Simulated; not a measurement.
**Rb: from the listed structure to its properties**

The task, for Rb: relax cell and atoms and compute bands, density of states and charges.

Method: DFT PBE, scalar-relativistic, plane waves, PAW.

2 further runs of the same task are left out: 2 that didn't finish.

## 1. The structure to begin with

It takes space group Pnma (No. 62, orthorhombic). The conventional cell has a = 5.740 Å, b = 4.640 Å, c = 12.380 Å, α = 90.00°, β = 90.00°, γ = 90.00°. Rb (site symmetry m) is surrounded by 2 Rb at 3.56 Å.

Structure file:

```xyz
4
Lattice="5.7400 0.0000 0.0000 0.0000 4.6400 0.0000 0.0000 0.0000 12.3800" Properties=species:S:1:pos:R:3 pbc="T T T"
Rb    0.2698    1.1600   11.0553
Rb    2.6002    3.4800    4.8653
Rb    3.1398    1.1600    7.5147
Rb    5.4702    3.4800    1.3247
```

The structure comes from the Crystallography Open Database.

## 2. Probe: one point at the start

The input, input.yaml:

```yaml
crystal:
  lattice:
    - [5.74, 0.0, 0.0]
    - [0.0, 4.64, 0.0]
    - [0.0, 0.0, 12.38]
  atoms:
    - { symbol: Rb, position: [0.047, 0.25, 0.893] }
    - { symbol: Rb, position: [0.453, 0.75, 0.393] }
    - { symbol: Rb, position: [0.547, 0.25, 0.607] }
    - { symbol: Rb, position: [0.953, 0.75, 0.107] }
basis:
  ecutwfc: 420
kpoints:
  mp_grid: { grid: [4, 4, 2] }
hamiltonian:
  xc: pbe
scf:
  occupations: { method: gaussian, width: 0.1 }
output:
  forces: true
  stress: true
  eigenvalues: true
```

Launch:

```console
$ dft run input.yaml --threads 1 --pin off --max-ram 2560MiB --backend cpu --events-out ev --progress --plain --runs-dir out
```

The program printed (excerpt; [...] marks lines left out):

```text
[...]
SCF converged after 8 iterations
Free energy (F): -13067.998271 eV
[...]
E sigma→0 (E₀):  -13067.991384 eV
Entropy (-TS):   -0.013774 eV (-3.443 meV/atom)
Fermi energy:    2.447276 eV
[...]
--- Forces (eV/Å), atoms counted from 1 ---
  atom   1  Rb     0.20093364    -0.00000000    -0.74319899
  atom   2  Rb    -0.20093364     0.00000000    -0.74319899
  atom   3  Rb     0.20093364    -0.00000000     0.74319899
  atom   4  Rb    -0.20093364     0.00000000     0.74319899
[...]
--- Stress (GPa, compression-positive) ---
       -0.393041      -0.000000      -0.000000
       -0.000000       1.764635       0.000000
       -0.000000       0.000000       2.127021
  P = ⅓ Tr σ = 1.1662 GPa (11.662 kbar)
--- Band table (eV; the first three rows and the last of 18) ---
  k-point 0: bands = ["-26.9292", "-26.9243", "-26.8318", "-26.8268", "-11.3245", "-11.2639", "-11.1299", "-11.1196", "-10.9960", "-10.9606", "-10.8613", "-10.8230", "-10.8105", "-10.7785", "-10.7670", "-10.7404", "0.3395", "1.4644", "1.6005", "3.2069", "3.7838", "3.8875"]
[...]
```

Run time: 6.6 s. Hardware: 1 thread of Arm Neoverse V1, shared host; peak memory 0.45 GiB.

Read-out: pressure 1.2 GPa, largest force 0.77 eV/Å, gap on this mesh none (metal). Stress or forces are large, so a loose relaxation on a coarse mesh comes first.

## 3. Coarse relaxation

input.yaml: that of step 2 with these lines changed.

```diff
@@ -22 +22,6 @@
   eigenvalues: true
+relax:
+  adjacent_minimum: "off"
+  f_tol: 0.05
+  max_steps: 80
+  cell: { stress_tol: 0.5 }
```

Launch:

```console
$ dft run input.yaml --threads 1 --pin off --max-ram 2560MiB --backend cpu --events-out ev --progress --plain --runs-dir out
```

The program printed:

```text
Warning: RAYON_NUM_THREADS=1 ignored (pool sized by the plan → 1); use --threads N
Engine: dft, aarch64-unknown-linux-gnu
Pseudopotentials: kind: paw
Pseudopotential: Rb, paw, valence charge 9, recommended cutoff 420 eV (normal), Rb.paw
Functional definition: PBE
  parameter kappa = 0.804
  parameter beta = 0.06672455060314922
  exchange = pbe_x(kappa = kappa, mu = beta*pi^2/3)
  correlation = pbe_c(beta = beta)
Crystal: 4 atoms, lattice volume = 329.724 Å³
Basis set: ecut = 420 eV, 6489 PW (Γ), exchange–correlation on 80×64×180 points (8 copies of the dense FFT grid, shifted against one another)
Bands: 22, of which v1, the nominal top of the filled ones, is band 18 counted from 1 (17 counted from 0)
Symmetry: 8 space group operations
Space group: Pnma (ITA 62), of the structure as read, at distance tolerance 6.9e-5 Å
k-points: 18 of 32
Non-local potential: Rb, projectors of the file, l = 0: 3, l = 1: 2, l = 2: 2
PAW form: soft (Blöchl's): semilocal exchange-correlation on the pseudo side does not see the compensation charge
PAW one-centre angular grid: Rb, 110 points (default); XC on 64 Gauss nodes
Initial density: superposition of atomic densities (neutral atoms: chi_scale 0, normalization atom), corrected by the library's trained network
Initial wavefunctions: pseudopotential atomic-orbital guess
Functional: x = pbe(κ = 0.804, μ = 0.2195149727645171), c = pbe(β = 0.06672455060314922)
SCF iter   1: F=—  HF=-13067.995791 eV  |F-HF|=—  |Δ(HF+E_count)|=         —  Δρ=9.88e-4  dr2=8.92e-3  ethr=1.77e-3  ⟨swp⟩=8.1  Hψ=2004  notcnv=0
preconditioner: auto → Kerker (q_TF=auto, 1.886 Å⁻¹)  [metal: Δε(μ)=0.054 eV  Ē_g=1.628 eV  σ=0.100 eV  W_gap=0.30  n_scr=42 (ndim 8)  ℏωp=4.1 eV  f_vac=0.000  D(μ)=2.70/eV (n_scr^D=10)]
SCF iter   2: F=—  HF=-13067.997666 eV  |F-HF|=—  |Δ(HF+E_count)|=   1.88e-3  Δρ=7.31e-4  dr2=6.07e-3  ethr=2.48e-5  ⟨swp⟩=2.1  Hψ=778  notcnv=0  defer=2
SCF iter   3: F=—  HF=-13067.998263 eV  |F-HF|=—  |Δ(HF+E_count)|=   5.97e-4  Δρ=3.25e-4  dr2=1.29e-3  ethr=1.69e-5  ⟨swp⟩=1.8  Hψ=428  notcnv=0  defer=2
SCF iter   4: F=—  HF=-13067.998170 eV  |F-HF|=—  |Δ(HF+E_count)|=   9.25e-5  Δρ=1.96e-4  dr2=1.37e-4  ethr=3.58e-6  ⟨swp⟩=1.8  Hψ=428  notcnv=0  defer=2
SCF iter   5: F=—  HF=-13067.998240 eV  |F-HF|=—  |Δ(HF+E_count)|=   6.96e-5  Δρ=5.03e-5  dr2=1.89e-5  ethr=3.81e-7  ⟨swp⟩=2.6  Hψ=614  notcnv=0  defer=2
SCF iter   6: F=—  HF=-13067.998270 eV  |F-HF|=—  |Δ(HF+E_count)|=   3.03e-5  Δρ=1.94e-5  dr2=1.27e-6  ethr=5.24e-8  ⟨swp⟩=2.6  Hψ=658  notcnv=0  defer=2
SCF iter   7: F=—  HF=-13067.998271 eV  |F-HF|=—  |Δ(HF+E_count)|=   6.65e-7  Δρ=3.52e-6  dr2=1.01e-7  ethr=3.53e-9  ⟨swp⟩=2.8  Hψ=660  notcnv=0  defer=2
SCF iter   8: F=-13067.998271 eV  HF=-13067.998271 eV  |F-HF|=2.01e-9  |Δ(HF+E_count)|=   7.65e-8  Δρ=1.49e-6  dr2=2.59e-8  ethr=2.78e-10  ⟨swp⟩=7.6  Hψ=1927  notcnv=0
SCF 1 converged in 8 iterations: F = -13067.998271 eV  dr2 = 2.59e-8
relax step   1: F+E_penalty+E_count = -13067.99827105 eV  Δ(F+E_penalty+E_count) = +0.000e0 eV  max|allowed force component| = 7.432e-1 eV/Å  Δτ_max = 0.0000 Å  P = +1.166 GPa  Ω = 329.724 Å³  (8 SCF iters, dr2 threshold 1.00e-7 eV, accepted)
Crystal: 4 atoms, lattice volume = 334.788 Å³
Basis set: ecut = 420 eV, 6539 PW (Γ), exchange–correlation on 80×64×180 points (8 copies of the dense FFT grid, shifted against one another)
Initial density: handed on by an earlier stage of this run
Initial wavefunctions: those handed on with the density
iter 1 solved again at ethr=8.71e-6 eV; its pass at ethr=3.10e-3 eV (dr2=3.14e-3 eV) is discarded
SCF iter   1: F=—  HF=-13068.291472 eV  |F-HF|=—  |Δ(HF+E_count)|=         —  Δρ=5.87e-4  dr2=3.00e-3  ethr=8.71e-6  ⟨swp⟩=3.4  Hψ=3002  notcnv=0
preconditioner: auto → Resta (q_TF=auto, 1.881 Å⁻¹)  ε∞=7.1  [insulator: Δε(μ)=0.162 eV  Ē_g=1.643 eV  σ=0.100 eV  W_gap=0.70  n_scr=42 (ndim 8)  ℏωp=4.1 eV  f_vac=0.000  D(μ)=2.17/eV (n_scr^D=4)  ε∞_Penn≈7.1]
SCF iter   2: F=—  HF=-13068.290992 eV  |F-HF|=—  |Δ(HF+E_count)|=   4.79e-4  Δρ=3.25e-4  dr2=1.28e-3  ethr=8.35e-6  ⟨swp⟩=1.0  Hψ=396  notcnv=0
SCF iter   3: F=—  HF=-13068.290743 eV  |F-HF|=—  |Δ(HF+E_count)|=   2.50e-4  Δρ=1.05e-4  dr2=1.50e-4  ethr=3.54e-6  ⟨swp⟩=2.3  Hψ=652  notcnv=0
SCF iter   4: F=—  HF=-13068.290750 eV  |F-HF|=—  |Δ(HF+E_count)|=   7.54e-6  Δρ=2.70e-5  dr2=4.07e-6  ethr=4.17e-7  ⟨swp⟩=2.8  Hψ=650  notcnv=0
SCF iter   5: F=—  HF=-13068.290752 eV  |F-HF|=—  |Δ(HF+E_count)|=   1.42e-6  Δρ=7.68e-6  dr2=4.33e-7  ethr=1.13e-8  ⟨swp⟩=2.8  Hψ=666  notcnv=0
SCF iter   6: F=-13068.290752 eV  HF=-13068.290752 eV  |F-HF|=1.51e-8  |Δ(HF+E_count)|=   3.67e-7  Δρ=2.19e-6  dr2=4.62e-8  ethr=1.11e-9  ⟨swp⟩=7.1  Hψ=1806  notcnv=0
SCF 2 converged in 6 iterations: F = -13068.290752 eV  dr2 = 4.62e-8
relax step   2: F+E_penalty+E_count = -13068.29075198 eV  Δ(F+E_penalty+E_count) = -2.925e-1 eV  max|allowed force component| = 5.488e-1 eV/Å  Δτ_max = 0.0713 Å  P = +0.954 GPa  Ω = 334.788 Å³  energy of the carried Pulay correction = -6.433e-6 eV  (6 SCF iters, dr2 threshold 4.00e-7 eV, accepted)
Crystal: 4 atoms, lattice volume = 351.254 Å³
Basis set: ecut = 420 eV, 6845 PW (Γ), exchange–correlation on 80×64×180 points (8 copies of the dense FFT grid, shifted against one another)
iter 1 solved again at ethr=3.23e-5 eV; its pass at ethr=3.10e-3 eV (dr2=1.16e-2 eV) is discarded
SCF iter   1: F=—  HF=-13068.754122 eV  |F-HF|=—  |Δ(HF+E_count)|=         —  Δρ=1.06e-3  dr2=1.18e-2  ethr=3.23e-5  ⟨swp⟩=1.6  Hψ=2779  notcnv=0
preconditioner: auto → Resta (q_TF=auto, 1.866 Å⁻¹)  ε∞=6.8  [insulator: Δε(μ)=0.167 eV  Ē_g=1.641 eV  σ=0.100 eV  W_gap=0.74  n_scr=42 (ndim 8)  ℏωp=4.0 eV  f_vac=0.000  D(μ)=2.55/eV (n_scr^D=6)  ε∞_Penn≈6.8]
SCF iter   2: F=—  HF=-13068.752427 eV  |F-HF|=—  |Δ(HF+E_count)|=   1.70e-3  Δρ=6.04e-4  dr2=5.13e-3  ethr=3.23e-5  ⟨swp⟩=1.0  Hψ=396  notcnv=0
SCF iter   3: F=—  HF=-13068.751635 eV  |F-HF|=—  |Δ(HF+E_count)|=   7.91e-4  Δρ=1.79e-4  dr2=4.84e-4  ethr=1.43e-5  ⟨swp⟩=2.8  Hψ=650  notcnv=0
SCF iter   4: F=—  HF=-13068.751615 eV  |F-HF|=—  |Δ(HF+E_count)|=   2.05e-5  Δρ=4.56e-5  dr2=1.11e-5  ethr=1.35e-6  ⟨swp⟩=2.8  Hψ=656  notcnv=0
SCF iter   5: F=—  HF=-13068.751616 eV  |F-HF|=—  |Δ(HF+E_count)|=   8.40e-7  Δρ=1.41e-5  dr2=1.56e-6  ethr=3.08e-8  ⟨swp⟩=2.8  Hψ=687  notcnv=0
SCF iter   6: F=-13068.751617 eV  HF=-13068.751617 eV  |F-HF|=6.42e-8  |Δ(HF+E_count)|=   1.29e-6  Δρ=3.77e-6  dr2=1.49e-7  ethr=1.11e-9  ⟨swp⟩=7.6  Hψ=1954  notcnv=0
SCF 3 converged in 6 iterations: F = -13068.751617 eV  dr2 = 1.49e-7
relax step   3: F+E_penalty+E_count = -13068.75161708 eV  Δ(F+E_penalty+E_count) = -4.609e-1 eV  max|allowed force component| = 1.690e-1 eV/Å  Δτ_max = 0.1944 Å  P = +0.542 GPa  Ω = 351.254 Å³  energy of the carried Pulay correction = -2.669e-5 eV  (6 SCF iters, dr2 threshold 4.00e-7 eV, accepted)
[... 11 lines left out ...]
relax step   4: F+E_penalty+E_count = -13068.95171646 eV  Δ(F+E_penalty+E_count) = -2.001e-1 eV  max|allowed force component| = 1.010e-1 eV/Å  Δτ_max = 0.1938 Å  P = +0.266 GPa  Ω = 368.621 Å³  energy of the carried Pulay correction = -4.702e-5 eV  (6 SCF iters, dr2 threshold 4.00e-7 eV, accepted)
[... 11 lines left out ...]
relax step   5: F+E_penalty+E_count = -13069.06535788 eV  Δ(F+E_penalty+E_count) = -1.136e-1 eV  max|allowed force component| = 7.883e-2 eV/Å  Δτ_max = 0.1976 Å  P = +0.089 GPa  Ω = 381.585 Å³  energy of the carried Pulay correction = -6.156e-5 eV  (6 SCF iters, dr2 threshold 4.00e-7 eV, accepted)
[... 11 lines left out ...]
relax step   6: F+E_penalty+E_count = -13069.14220704 eV  Δ(F+E_penalty+E_count) = -7.685e-2 eV  max|allowed force component| = 5.955e-2 eV/Å  Δτ_max = 0.1964 Å  P = -0.011 GPa  Ω = 388.190 Å³  energy of the carried Pulay correction = -6.876e-5 eV  (6 SCF iters, dr2 threshold 3.88e-7 eV, accepted)
[... 10 lines left out ...]
relax step   7: F+E_penalty+E_count = -13069.19411446 eV  Δ(F+E_penalty+E_count) = -5.191e-2 eV  max|allowed force component| = 3.421e-2 eV/Å  Δτ_max = 0.2000 Å  P = -0.028 GPa  Ω = 384.880 Å³  energy of the carried Pulay correction = -6.517e-5 eV  (5 SCF iters, dr2 threshold 2.22e-7 eV, accepted)
[... 12 lines left out ...]
relax step   8: F+E_penalty+E_count = -13069.21373665 eV  Δ(F+E_penalty+E_count) = -1.962e-2 eV  max|allowed force component| = 1.706e-2 eV/Å  Δτ_max = 0.1963 Å  P = -0.000 GPa  Ω = 378.954 Å³  energy of the carried Pulay correction = -5.865e-5 eV  (7 SCF iters, accepted)
Basis set: ecut = 420 eV, 7373 PW (Γ), exchange–correlation on 72×64×216 points (8 copies of the dense FFT grid, shifted against one another)
Initial wavefunctions: pseudopotential atomic-orbital guess (no wavefunctions were taken with the density)
iter 1 solved again at ethr=2.40e-7 eV; its pass at ethr=3.10e-3 eV (dr2=8.63e-5 eV) is discarded
SCF iter   1: F=—  HF=-13069.213852 eV  |F-HF|=—  |Δ(HF+E_count)|=         —  Δρ=4.19e-5  dr2=1.01e-6  ethr=2.40e-7  ⟨swp⟩=5.2  Hψ=3389  notcnv=0
preconditioner: auto → Resta (q_TF=auto, 1.843 Å⁻¹)  ε∞=6.7  [insulator: Δε(μ)=0.098 eV  Ē_g=1.604 eV  σ=0.100 eV  W_gap=0.51  n_scr=48 (ndim 8)  ℏωp=3.8 eV  f_vac=0.000  D(μ)=4.39/eV (n_scr^D=22)  ε∞_Penn≈6.7]
SCF iter   2: F=—  HF=-13069.214027 eV  |F-HF|=—  |Δ(HF+E_count)|=   1.76e-4  Δρ=2.16e-5  dr2=2.52e-7  ethr=2.80e-9  ⟨swp⟩=2.4  Hψ=715  notcnv=0
SCF iter   3: F=-13069.214028 eV  HF=-13069.214028 eV  |F-HF|=1.17e-9  |Δ(HF+E_count)|=   7.16e-7  Δρ=1.01e-6  dr2=1.81e-9  ethr=1.11e-11  ⟨swp⟩=5.4  Hψ=2266  notcnv=0
SCF 9 converged in 3 iterations: F = -13069.214028 eV  dr2 = 1.81e-9
relax step   9: F+E_penalty+E_count = -13069.21402822 eV  Δ(F+E_penalty+E_count) = -2.916e-4 eV  max|allowed force component| = 1.705e-2 eV/Å  Δτ_max = 0.0000 Å  P = +0.001 GPa  Ω = 378.954 Å³  stress off target by 7.78e-2 GPa  SCF on the basis re-selected at this cell (its energy is not comparable with the rows above)  (3 SCF iters)
basis re-selected at this cell: Δ(F+E_penalty+E_count) = -2.916e-4 eV, ΔP = +0.001 GPa vs the last step (what re-selecting the basis moved, of the pressure what is left beyond the Pulay correction that the steps carried, after the strain that the cell walked since its last selection, with what the two solves' SCF thresholds leave and, on support functions, any second-order correction that the steps lacked; it is no measure of the basis error at this ecutwfc). The dense FFT grid was sized anew with the basis: this SCF ran on 36×32×108 points, the steps before it on 40×32×90, so part of this shift can come from that change (see relax.cell in the input reference). This SCF's stress stands 7.78e-2 GPa from its target on what of the cell is left free (relax.cell.stress_tol is 5.00e-1 GPa) and its largest allowed force component is 1.70e-2 eV/Å (relax.f_tol is 5.00e-2 eV/Å): within both
SCF converged after 3 iterations
Free energy (F): -13069.214028 eV
Harris-Foulkes:  -13069.214028 eV  (|F-HF|=1.17e-9)
Internal energy: -13069.192096 eV  (E = F + TS)
E sigma→0 (E₀):  -13069.203062 eV
Entropy (-TS):   -0.021932 eV (-5.483 meV/atom)
Fermi energy:    1.853341 eV
--- Per-component energies (eV) ---
  E_band       = -483.166107
  E_kinetic    = 762.678050
  E_local      = -2891.361225  (includes V_loc(G=0)·N_el)
  E_nonlocal   = 694.402743
  E_hartree    = 819.675234
  E_xc         = -516.800425
  E_vxc        = -540.346659  (∫ρ·V_xc dr)
  E_paw        = -10472.086297  (= ΣΔE_a)
  E_vpaw       = -147.888416  (= ΣTr[D̂ρ^β])
  E_aug_tail   = -0.000004  (compensation charges beyond the density's cutoff)
  E_ewald      = -1465.700172
  E_smearing   = -0.021932  (= −TS)
  E_closure    = -0.000000  (closes the sum)
  Σ components = -13069.214028   (vs F -13069.214028, Δ=0.00e0)
--- Forces (eV/Å), atoms counted from 1 ---
  atom   1  Rb    -0.00226415     0.00000000    -0.01704924
  atom   2  Rb     0.00226415     0.00000000    -0.01704924
  atom   3  Rb    -0.00226415    -0.00000000     0.01704924
  atom   4  Rb     0.00226415    -0.00000000     0.01704924
  max |Σ_I F_I| component: 3.47e-18 eV/Å
--- Stress (GPa, compression-positive) ---
       -0.052529       0.000000      -0.000000
        0.000000      -0.022281      -0.000000
       -0.000000      -0.000000       0.077754
  P = ⅓ Tr σ = 0.0010 GPa (0.010 kbar)
--- Band table (eV; the first three rows and the last of 18) ---
  k-point 0: bands = ["-27.1742", "-27.1717", "-27.1714", "-27.1688", "-11.3148", "-11.2683", "-11.2623", "-11.2600", "-11.2409", "-11.2375", "-11.2278", "-11.2211", "-11.2181", "-11.2139", "-11.2123", "-11.2055", "-0.1337", "0.5879", "0.7589", "2.3316", "2.9376", "3.7452"]
  k-point 1: bands = ["-27.1735", "-27.1735", "-27.1696", "-27.1696", "-11.3005", "-11.3005", "-11.2541", "-11.2541", "-11.2291", "-11.2291", "-11.2252", "-11.2252", "-11.2242", "-11.2242", "-11.2082", "-11.2082", "0.0734", "0.0734", "1.5586", "1.5586", "3.5796", "3.5796"]
  k-point 2: bands = ["-27.1722", "-27.1702", "-27.1697", "-27.1677", "-11.3065", "-11.2860", "-11.2684", "-11.2678", "-11.2587", "-11.2570", "-11.2522", "-11.2372", "-11.2361", "-11.2333", "-11.2171", "-11.2132", "0.3773", "1.0667", "1.2098", "2.8213", "3.0187", "3.3886"]
  k-point 17: bands = ["-27.1678", "-27.1678", "-27.1678", "-27.1678", "-11.3118", "-11.3118", "-11.3118", "-11.3118", "-11.2712", "-11.2712", "-11.2712", "-11.2712", "-11.2327", "-11.2327", "-11.2327", "-11.2327", "2.6725", "2.6725", "2.6725", "2.6725", "3.2955", "3.2955"]
--- Relaxed structure (8 steps of the walk, 8 accepted, 1 SCFs on fresh bases) ---
  F+E_penalty+E_count = -13069.21402822 eV   max|allowed force component| = 1.705e-2 eV/Å   (the final SCF, on the basis selected at the relaxed cell)
  cell:  # Å, volume = 378.9536 Å³
    - [5.346287678372276, 1.6001746352201174e-34, 1.6001801257022073e-33]
    - [1.1641726050889144e-33, 4.725748685704687, -2.0696406364482898e-33]
    - [3.451259574249708e-33, -5.522015318799533e-33, 14.999026829943737]
  atoms:
    - { symbol: Rb, position: [0.2519040844504685, 0.25000000000000006, 0.8829450107711517] }
    - { symbol: Rb, position: [0.24809591554953148, 0.75, 0.3829450107711513] }
    - { symbol: Rb, position: [0.7519040844504686, 0.25000000000000006, 0.6170549892288488] }
    - { symbol: Rb, position: [0.7480959155495316, 0.75, 0.1170549892288488] }
```

Run time: 65 s. Hardware: 1 thread of Arm Neoverse V1, shared host; peak memory 0.5 GiB.

Relaxation path:

```csv
step,energy from step 1 (eV/cell),largest force component (eV/Å),pressure (GPa),volume (Å³)
1,0.0000,0.7432,1.17,329.72
2,-0.2925,0.5488,0.95,334.79
3,-0.7533,0.1690,0.54,351.25
4,-0.9534,0.1010,0.27,368.62
5,-1.0671,0.0788,0.09,381.58
6,-1.1439,0.0596,-0.01,388.19
7,-1.1958,0.0342,-0.03,384.88
8,-1.2155,0.0171,0.00,378.95
9,-1.2158,0.0170,0.00,378.95
```

Step 1 is the start. Step 9 repeats the geometry before it on a plane-wave basis chosen anew for that cell, so its energy need not be comparable with the rows above.

|  | before | after | change |
| --- | --- | --- | --- |
| a (Å) | 5.740 | 5.346 | -6.9 % |
| b (Å) | 4.640 | 4.726 | +1.8 % |
| c (Å) | 12.380 | 14.999 | +21.2 % |
| volume (Å³/atom) | 82.43 | 94.74 | +14.9 % |
| shortest distance (Å) | 3.563 | 4.726 | +32.6 % |
| space group (0.01 Å) | Pnma | Pnma | same |

Forces and stress were held to the start's 8 operations: a distortion of lower symmetry was not tested.

(Part 1 of 3 ends here.)
